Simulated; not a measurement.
# CH9N3OSn: Born-Oppenheimer dynamics

What does CH9N3OSn do in its first 25 fs with a Nosé-Hoover thermostat, with the temperature set to 700 K?

The runs use an electronic-structure code, Gaussian basis; revPBE/def2-SVP with D4 dispersion.

### 1 The relaxed structure

An earlier PBE0-D4 in a triple-zeta def2 set relaxation fixed the geometry. Sn takes the def2 core potential; no spin-orbit term is included.

SMILES `C[O][Sn]([NH2])([NH2])[NH2]`, 15 atoms, charge 0, spin multiplicity 1.

Atoms are counted from 1 here; the program's logs count them from 0.

Bond lengths: C1–O2 1.407 Å, C1–H7 1.094 Å, C1–H8 1.098 Å, C1–H9 1.097 Å, O2–Sn3 1.957 Å, Sn3–N4 2.017 Å, Sn3–N5 2.004 Å, Sn3–N6 2.020 Å, N4–H10 1.012 Å, N4–H11 1.013 Å, N5–H12 1.010 Å, N5–H13 1.010 Å, N6–H14 1.012 Å, N6–H15 1.012 Å. Angles: O2–C1–H7 108.3°, O2–C1–H8 112.0°, O2–C1–H9 112.4°, H7–C1–H8 107.9°, H7–C1–H9 108.0°, H8–C1–H9 108.1°, C1–O2–Sn3 120.4°, O2–Sn3–N4 102.1°, O2–Sn3–N5 109.7°, O2–Sn3–N6 106.4°, N4–Sn3–N5 109.9°, N4–Sn3–N6 121.1°, N5–Sn3–N6 107.3°, Sn3–N4–H10 113.8°, Sn3–N4–H11 110.7°, H10–N4–H11 107.7°, Sn3–N5–H12 114.4°, Sn3–N5–H13 115.4° and more.

### 2 The run

Input file in.yaml:

```yaml
crystal:
  periodic: [false, false, false]
  atoms:
    - {symbol: C, position_ang: [-0.573402, -1.351645, 1.876893]}
    - {symbol: O, position_ang: [-0.069840, -1.426622, 0.564920]}
    - {symbol: Sn, position_ang: [0.210254, 0.202218, -0.483168]}
    - {symbol: N, position_ang: [1.626640, -0.379429, -1.796417]}
    - {symbol: N, position_ang: [0.930551, 1.650275, 0.699772]}
    - {symbol: N, position_ang: [-1.614569, 0.795479, -1.113343]}
    - {symbol: H, position_ang: [-0.461845, -2.334981, 2.343925]}
    - {symbol: H, position_ang: [-1.639555, -1.089278, 1.893883]}
    - {symbol: H, position_ang: [-0.033010, -0.620769, 2.491610]}
    - {symbol: H, position_ang: [1.377802, -0.215740, -2.763460]}
    - {symbol: H, position_ang: [1.828507, -1.367013, -1.692382]}
    - {symbol: H, position_ang: [1.845978, 1.987152, 0.437347]}
    - {symbol: H, position_ang: [0.311612, 2.433453, 0.852880]}
    - {symbol: H, position_ang: [-1.612339, 1.603655, -1.721678]}
    - {symbol: H, position_ang: [-2.148685, 0.062343, -1.561581]}
basis:
  gaussian: {orbitals: def2-SVP}
hamiltonian: {xc: {name: revPBE}, dispersion: d4}
md: {timestep: 0.5 fs, n_steps: 50, ensemble: nvt_nose_hoover, temperature: 700, initial_velocities: maxwell_boltzmann, seed: 18}
```

Launch:

```console
$ dft run in.yaml --threads 4 --pin off --events-out ev --progress --plain --max-ram 11315MiB
```

Standard output:

```text
Functional definition: revPBE
  name "revPBE"
  cite "Zhang & Yang, Phys. Rev. Lett. 80, 890 (1998) doi:10.1103/PhysRevLett.80.890"
  cite "Perdew, Burke & Ernzerhof, Phys. Rev. Lett. 77, 3865 (1996) doi:10.1103/PhysRevLett.77.3865"
  parameter kappa = 1.245
  parameter beta = 0.06672455060314922
  exchange = pbe_x(kappa = kappa, mu = beta*pi^2/3)
  correlation = pbe_c(beta = beta)
1630 factors; their error is unknown
mean field evaluation 1: about -13498.5657 eV, gradient 1.1e2 eV
mean field evaluation 2: about -13430.8206 eV, gradient 1.9e2 eV
mean field evaluation 4: about -13524.1844 eV, gradient 2.3e1 eV
mean field evaluation 8: about -13525.1951 eV, gradient 2.2e-1 eV
mean field evaluation 16: about -13525.1318 eV, gradient 1.8e-3 eV
mean field -13525.13175597 eV, -497.0394243682 hartree, gradient 7.1e-5 eV, S^2 0.000000; 0 other end points of the search recorded, 0 dependent functions left out
the calculation of the forces begins
reference -13525.13181391 eV, -497.0394264975 hartree; 33, 33 occupied and 108, 108 virtual orbitals, 1630 factors
md step     0: t =     0.00 fs  T =   700.0 K  F+E_penalty+E_count = -13526.03015422 eV  E_kin = 1.176266 eV  conserved = -13524.85388823 eV  (30 SCF iters)
these checks for a lower state are left out or cut short: starts, cluster_reference, orbital_swaps, neighbouring_geometries, increment
1630 factors; their error is unknown
mean field -13525.08539246 eV, -497.0377205409 hartree, gradient 2.6e-5 eV, S^2 0.000000; 0 other end points of the search recorded, 0 dependent functions left out
the calculation of the forces begins
reference -13525.08545028 eV, -497.0377226656 hartree; 33, 33 occupied and 108, 108 virtual orbitals, 1630 factors
md step     1: t =     0.50 fs  T =   672.8 K  F+E_penalty+E_count = -13525.98310176 eV  E_kin = 1.130559 eV  conserved = -13524.85254272 eV  (31 SCF iters, 3 dispersion substeps)
these checks for a lower state are left out or cut short: starts, cluster_reference, orbital_swaps, neighbouring_geometries, increment
1630 factors; their error is unknown
mean field evaluation 32: about -13524.9742 eV, gradient 9.5e-4 eV
mean field -13524.97422112 eV, -497.0336350692 hartree, gradient 2.6e-5 eV, S^2 0.000000; 0 other end points of the search recorded, 0 dependent functions left out
the calculation of the forces begins
reference -13524.97427884 eV, -497.0336371906 hartree; 33, 33 occupied and 108, 108 virtual orbitals, 1630 factors
md step     2: t =     1.00 fs  T =   608.1 K  F+E_penalty+E_count = -13525.87108603 eV  E_kin = 1.021800 eV  conserved = -13524.84928866 eV  (30 SCF iters, 3 dispersion substeps)
[... from here on, the SCF cycles and remarks between the steps are left out ...]
md step     3: t =     1.50 fs  T =   534.1 K  F+E_penalty+E_count = -13525.74346632 eV  E_kin = 0.897418 eV  conserved = -13524.84606022 eV  (30 SCF iters, 3 dispersion substeps)
md step     4: t =     2.00 fs  T =   478.5 K  F+E_penalty+E_count = -13525.64883107 eV  E_kin = 0.804042 eV  conserved = -13524.84481787 eV  (32 SCF iters, 3 dispersion substeps)
md step     5: t =     2.50 fs  T =   452.5 K  F+E_penalty+E_count = -13525.60629230 eV  E_kin = 0.760455 eV  conserved = -13524.84589532 eV  (31 SCF iters, 3 dispersion substeps)
md step     6: t =     3.00 fs  T =   447.7 K  F+E_penalty+E_count = -13525.60018723 eV  E_kin = 0.752379 eV  conserved = -13524.84790612 eV  (32 SCF iters, 3 dispersion substeps)
md step     7: t =     3.50 fs  T =   446.7 K  F+E_penalty+E_count = -13525.59967268 eV  E_kin = 0.750563 eV  conserved = -13524.84926224 eV  (32 SCF iters, 3 dispersion substeps)
md step     8: t =     4.00 fs  T =   436.3 K  F+E_penalty+E_count = -13525.58233183 eV  E_kin = 0.733172 eV  conserved = -13524.84937942 eV  (33 SCF iters, 3 dispersion substeps)
md step     9: t =     4.50 fs  T =   414.0 K  F+E_penalty+E_count = -13525.54404138 eV  E_kin = 0.695720 eV  conserved = -13524.84861802 eV  (33 SCF iters, 3 dispersion substeps)
md step    10: t =     5.00 fs  T =   385.3 K  F+E_penalty+E_count = -13525.49469482 eV  E_kin = 0.647448 eV  conserved = -13524.84763064 eV  (33 SCF iters, 3 dispersion substeps)
md step    11: t =     5.50 fs  T =   358.4 K  F+E_penalty+E_count = -13525.44874305 eV  E_kin = 0.602327 eV  conserved = -13524.84689509 eV  (32 SCF iters, 3 dispersion substeps)
md step    12: t =     6.00 fs  T =   340.2 K  F+E_penalty+E_count = -13525.41772584 eV  E_kin = 0.571709 eV  conserved = -13524.84659940 eV  (32 SCF iters, 3 dispersion substeps)
md step    13: t =     6.50 fs  T =   333.8 K  F+E_penalty+E_count = -13525.40697595 eV  E_kin = 0.560946 eV  conserved = -13524.84672694 eV  (32 SCF iters, 3 dispersion substeps)
md step    14: t =     7.00 fs  T =   338.7 K  F+E_penalty+E_count = -13525.41552825 eV  E_kin = 0.569183 eV  conserved = -13524.84717120 eV  (31 SCF iters, 3 dispersion substeps)
md step    15: t =     7.50 fs  T =   351.5 K  F+E_penalty+E_count = -13525.43755506 eV  E_kin = 0.590719 eV  conserved = -13524.84780868 eV  (33 SCF iters, 3 dispersion substeps)
md step    16: t =     8.00 fs  T =   367.1 K  F+E_penalty+E_count = -13525.46422054 eV  E_kin = 0.616842 eV  conserved = -13524.84852051 eV  (33 SCF iters, 3 dispersion substeps)
md step    17: t =     8.50 fs  T =   379.5 K  F+E_penalty+E_count = -13525.48558260 eV  E_kin = 0.637721 eV  conserved = -13524.84919315 eV  (32 SCF iters, 3 dispersion substeps)
md step    18: t =     9.00 fs  T =   383.5 K  F+E_penalty+E_count = -13525.49258356 eV  E_kin = 0.644455 eV  conserved = -13524.84966928 eV  (30 SCF iters, 3 dispersion substeps)
md step    19: t =     9.50 fs  T =   376.1 K  F+E_penalty+E_count = -13525.47985198 eV  E_kin = 0.631971 eV  conserved = -13524.84964418 eV  (32 SCF iters, 3 dispersion substeps)
md step    20: t =    10.00 fs  T =   359.2 K  F+E_penalty+E_count = -13525.45042575 eV  E_kin = 0.603669 eV  conserved = -13524.84874948 eV  (31 SCF iters, 3 dispersion substeps)
md step    21: t =    10.50 fs  T =   342.5 K  F+E_penalty+E_count = -13525.42043637 eV  E_kin = 0.575557 eV  conserved = -13524.84710635 eV  (31 SCF iters, 3 dispersion substeps)
md step    22: t =    11.00 fs  T =   340.7 K  F+E_penalty+E_count = -13525.41581310 eV  E_kin = 0.572463 eV  conserved = -13524.84581993 eV  (31 SCF iters, 3 dispersion substeps)
md step    23: t =    11.50 fs  T =   364.1 K  F+E_penalty+E_count = -13525.45527946 eV  E_kin = 0.611749 eV  conserved = -13524.84626524 eV  (31 SCF iters, 3 dispersion substeps)
md step    24: t =    12.00 fs  T =   407.8 K  F+E_penalty+E_count = -13525.53075992 eV  E_kin = 0.685290 eV  conserved = -13524.84851138 eV  (32 SCF iters, 3 dispersion substeps)
md step    25: t =    12.50 fs  T =   451.8 K  F+E_penalty+E_count = -13525.60683317 eV  E_kin = 0.759193 eV  conserved = -13524.85103840 eV  (32 SCF iters, 3 dispersion substeps)
md step    26: t =    13.00 fs  T =   472.8 K  F+E_penalty+E_count = -13525.64290436 eV  E_kin = 0.794466 eV  conserved = -13524.85223366 eV  (32 SCF iters, 3 dispersion substeps)
md step    27: t =    13.50 fs  T =   458.3 K  F+E_penalty+E_count = -13525.61752170 eV  E_kin = 0.770090 eV  conserved = -13524.85164006 eV  (33 SCF iters, 3 dispersion substeps)
md step    28: t =    14.00 fs  T =   411.4 K  F+E_penalty+E_count = -13525.53655981 eV  E_kin = 0.691348 eV  conserved = -13524.84981990 eV  (33 SCF iters, 3 dispersion substeps)
md step    29: t =    14.50 fs  T =   347.1 K  F+E_penalty+E_count = -13525.42588710 eV  E_kin = 0.583248 eV  conserved = -13524.84760833 eV  (33 SCF iters, 3 dispersion substeps)
md step    30: t =    15.00 fs  T =   284.8 K  F+E_penalty+E_count = -13525.31887711 eV  E_kin = 0.478524 eV  conserved = -13524.84563699 eV  (33 SCF iters, 3 dispersion substeps)
md step    31: t =    15.50 fs  T =   242.5 K  F+E_penalty+E_count = -13525.24620593 eV  E_kin = 0.407494 eV  conserved = -13524.84427118 eV  (33 SCF iters, 3 dispersion substeps)
md step    32: t =    16.00 fs  T =   233.0 K  F+E_penalty+E_count = -13525.22947975 eV  E_kin = 0.391568 eV  conserved = -13524.84373256 eV  (32 SCF iters, 3 dispersion substeps)
md step    33: t =    16.50 fs  T =   261.3 K  F+E_penalty+E_count = -13525.27723773 eV  E_kin = 0.439150 eV  conserved = -13524.84419549 eV  (33 SCF iters, 3 dispersion substeps)
md step    34: t =    17.00 fs  T =   323.0 K  F+E_penalty+E_count = -13525.38209848 eV  E_kin = 0.542813 eV  conserved = -13524.84574792 eV  (33 SCF iters, 3 dispersion substeps)
md step    35: t =    17.50 fs  T =   403.7 K  F+E_penalty+E_count = -13525.51967677 eV  E_kin = 0.678353 eV  conserved = -13524.84824289 eV  (33 SCF iters, 3 dispersion substeps)
md step    36: t =    18.00 fs  T =   480.8 K  F+E_penalty+E_count = -13525.65149115 eV  E_kin = 0.807850 eV  conserved = -13524.85113298 eV  (33 SCF iters, 3 dispersion substeps)
md step    37: t =    18.50 fs  T =   529.0 K  F+E_penalty+E_count = -13525.73416922 eV  E_kin = 0.888909 eV  conserved = -13524.85341929 eV  (33 SCF iters, 3 dispersion substeps)
md step    38: t =    19.00 fs  T =   529.8 K  F+E_penalty+E_count = -13525.73529328 eV  E_kin = 0.890292 eV  conserved = -13524.85387212 eV  (33 SCF iters, 3 dispersion substeps)
md step    39: t =    19.50 fs  T =   481.9 K  F+E_penalty+E_count = -13525.65188739 eV  E_kin = 0.809765 eV  conserved = -13524.85168513 eV  (33 SCF iters, 3 dispersion substeps)
md step    40: t =    20.00 fs  T =   407.1 K  F+E_penalty+E_count = -13525.52125797 eV  E_kin = 0.684021 eV  conserved = -13524.84741938 eV  (33 SCF iters, 3 dispersion substeps)
md step    41: t =    20.50 fs  T =   344.1 K  F+E_penalty+E_count = -13525.41078904 eV  E_kin = 0.578190 eV  conserved = -13524.84331860 eV  (32 SCF iters, 3 dispersion substeps)
md step    42: t =    21.00 fs  T =   329.0 K  F+E_penalty+E_count = -13525.38363644 eV  E_kin = 0.552875 eV  conserved = -13524.84197680 eV  (32 SCF iters, 3 dispersion substeps)
md step    43: t =    21.50 fs  T =   373.8 K  F+E_penalty+E_count = -13525.46050579 eV  E_kin = 0.628091 eV  conserved = -13524.84416474 eV  (32 SCF iters, 3 dispersion substeps)
md step    44: t =    22.00 fs  T =   459.6 K  F+E_penalty+E_count = -13525.60816761 eV  E_kin = 0.772306 eV  conserved = -13524.84826107 eV  (33 SCF iters, 3 dispersion substeps)
md step    45: t =    22.50 fs  T =   550.0 K  F+E_penalty+E_count = -13525.76283644 eV  E_kin = 0.924180 eV  conserved = -13524.85185868 eV  (33 SCF iters, 3 dispersion substeps)
md step    46: t =    23.00 fs  T =   611.1 K  F+E_penalty+E_count = -13525.86620499 eV  E_kin = 1.026842 eV  conserved = -13524.85349985 eV  (33 SCF iters, 3 dispersion substeps)
md step    47: t =    23.50 fs  T =   625.4 K  F+E_penalty+E_count = -13525.88876824 eV  E_kin = 1.050839 eV  conserved = -13524.85306914 eV  (33 SCF iters, 3 dispersion substeps)
md step    48: t =    24.00 fs  T =   594.0 K  F+E_penalty+E_count = -13525.83325053 eV  E_kin = 0.998147 eV  conserved = -13524.85123979 eV  (33 SCF iters, 3 dispersion substeps)
md step    49: t =    24.50 fs  T =   531.7 K  F+E_penalty+E_count = -13525.72529545 eV  E_kin = 0.893512 eV  conserved = -13524.84884858 eV  (33 SCF iters, 3 dispersion substeps)
these checks for a lower state are left out or cut short: starts, cluster_reference, orbital_swaps, neighbouring_geometries, increment
1630 factors; their error is unknown
mean field -13524.74999762 eV, -497.0253950078 hartree, gradient 1.8e-5 eV, S^2 0.000000; 0 other end points of the search recorded, 0 dependent functions left out
the calculation of the forces begins
reference -13524.75005666 eV, -497.0253971775 hartree; 33, 33 occupied and 108, 108 virtual orbitals, 1630 factors
1630 factors; their error is unknown
mean field evaluation 416: about -13524.7500 eV, gradient 1.8e-5 eV
mean field -13524.74999762 eV, -497.0253950078 hartree, gradient 1.8e-5 eV, S^2 0.000000; 1 other end points of the search recorded, 0 dependent functions left out
the calculation of the forces begins
reference -13524.75005666 eV, -497.0253971775 hartree; 33, 33 occupied and 108, 108 virtual orbitals, 1630 factors
md step    50: t =    25.00 fs  T =   459.4 K  F+E_penalty+E_count = -13525.60068277 eV  E_kin = 0.771996 eV  conserved = -13524.84657989 eV  (34 SCF iters, 3 dispersion substeps)
Total energy: -13525.60074181 eV, -497.0566592802 hartree
Atom 0 at    -0.548475    -1.449437     1.941722 Å, force     0.944241    -0.038734     2.017285 eV/Å
Atom 1 at    -0.129483    -1.444785     0.605624 Å, force    -0.202885    -0.283267    -0.265129 eV/Å
Atom 2 at     0.206453     0.205611    -0.531598 Å, force     0.187735     0.586805     1.137293 eV/Å
Atom 3 at     1.781509    -0.472144    -1.710642 Å, force     0.070509    -0.086302    -2.387077 eV/Å
Atom 4 at     0.947397     1.753945     0.759509 Å, force     2.168457    -0.378453    -1.229683 eV/Å
Atom 5 at    -1.753446     0.860035    -1.002535 Å, force     0.736229     1.233091    -0.864402 eV/Å
Atom 6 at    -0.515952    -2.534236     2.414550 Å, force    -0.071049     1.443629    -0.978147 eV/Å
Atom 7 at    -1.571823    -1.022214     2.179756 Å, force     0.264301    -0.263482    -0.496102 eV/Å
Atom 8 at     0.174647    -0.818761     2.605844 Å, force    -0.759304    -0.690938    -0.584088 eV/Å
Atom 9 at     1.617371    -0.307712    -2.788185 Å, force     0.245391    -0.349637     2.336708 eV/Å
Atom 10 at     2.059691    -1.485721    -1.626834 Å, force    -0.624049     0.832516     0.158669 eV/Å
Atom 11 at     1.870100     2.254027     0.442684 Å, force    -1.984047    -1.178097     0.469823 eV/Å
Atom 12 at     0.284552     2.476955     1.010208 Å, force    -0.587854     0.439848    -0.032304 eV/Å
Atom 13 at    -1.605119     1.737625    -1.614458 Å, force    -0.396557    -1.307650     0.787287 eV/Å
Atom 14 at    -2.204021     0.163550    -1.619790 Å, force     0.008883     0.040671    -0.070131 eV/Å
Dipole moment:    -0.034095     0.332963    -0.668172 e Å
```

Run time: 1.8 min. Hardware: 4 threads of Arm Neoverse V1, shared host.

### 3 The trajectory

Every 4 steps, with energies from the start:

```tsv
time (fs)	T (K)	potential (meV)	conserved (meV)	C1–H9 (Å)
0.0	700	0.0	0.00	1.097
2.0	478	381.3	9.07	1.174
4.0	436	447.8	4.51	1.208
6.0	340	612.4	7.29	1.169
8.0	367	565.9	5.37	1.085
10.0	359	579.7	5.14	1.046
12.0	408	499.4	5.38	1.104
14.0	411	493.6	4.07	1.186
16.0	233	800.7	10.15	1.209
18.0	481	378.7	2.75	1.153
20.0	407	508.9	6.47	1.061
22.0	460	422.0	5.63	1.037
24.0	594	196.9	2.65	1.117
```

Positions (Å) and forces (eV/Å) at 25.0 fs:

```xyz
15

C    -0.548   -1.449    1.942    0.944   -0.039    2.017
O    -0.129   -1.445    0.606   -0.203   -0.283   -0.265
Sn    0.206    0.206   -0.532    0.188    0.587    1.137
N     1.782   -0.472   -1.711    0.071   -0.086   -2.387
N     0.947    1.754    0.760    2.168   -0.378   -1.230
N    -1.753    0.860   -1.003    0.736    1.233   -0.864
H    -0.516   -2.534    2.415   -0.071    1.444   -0.978
H    -1.572   -1.022    2.180    0.264   -0.263   -0.496
H     0.175   -0.819    2.606   -0.759   -0.691   -0.584
H     1.617   -0.308   -2.788    0.245   -0.350    2.337
H     2.060   -1.486   -1.627   -0.624    0.833    0.159
H     1.870    2.254    0.443   -1.984   -1.178    0.470
H     0.285    2.477    1.010   -0.588    0.440   -0.032
H    -1.605    1.738   -1.614   -0.397   -1.308    0.787
H    -2.204    0.164   -1.620    0.009    0.041   -0.070
```

### 4 Outcome

| quantity | value |
| --- | --- |
| length | 50 steps of 0.5 fs |
| temperature, first and last frame | 700, 459 K |
| temperature, second half | mean 431 K, from 233 to 625 K |
| swing of the potential | 801 meV |
| largest change of the conserved energy | 11.91 meV |
| range of C1–H9 | 1.031 to 1.211 Å |

In words: From 700 K at the start the temperature swings between 233 and 700 K: with 15 atoms it has no steady value yet; energy flows between kinetic and potential parts, and any thermostat adds or takes heat. The conserved energy moves by 11.91 meV, 1.5 % of the potential's swing, so the step is short enough for this stretch. C1–H9 swings most, by 0.18 Å; no bond breaks. A run of 25 fs gives no averages.
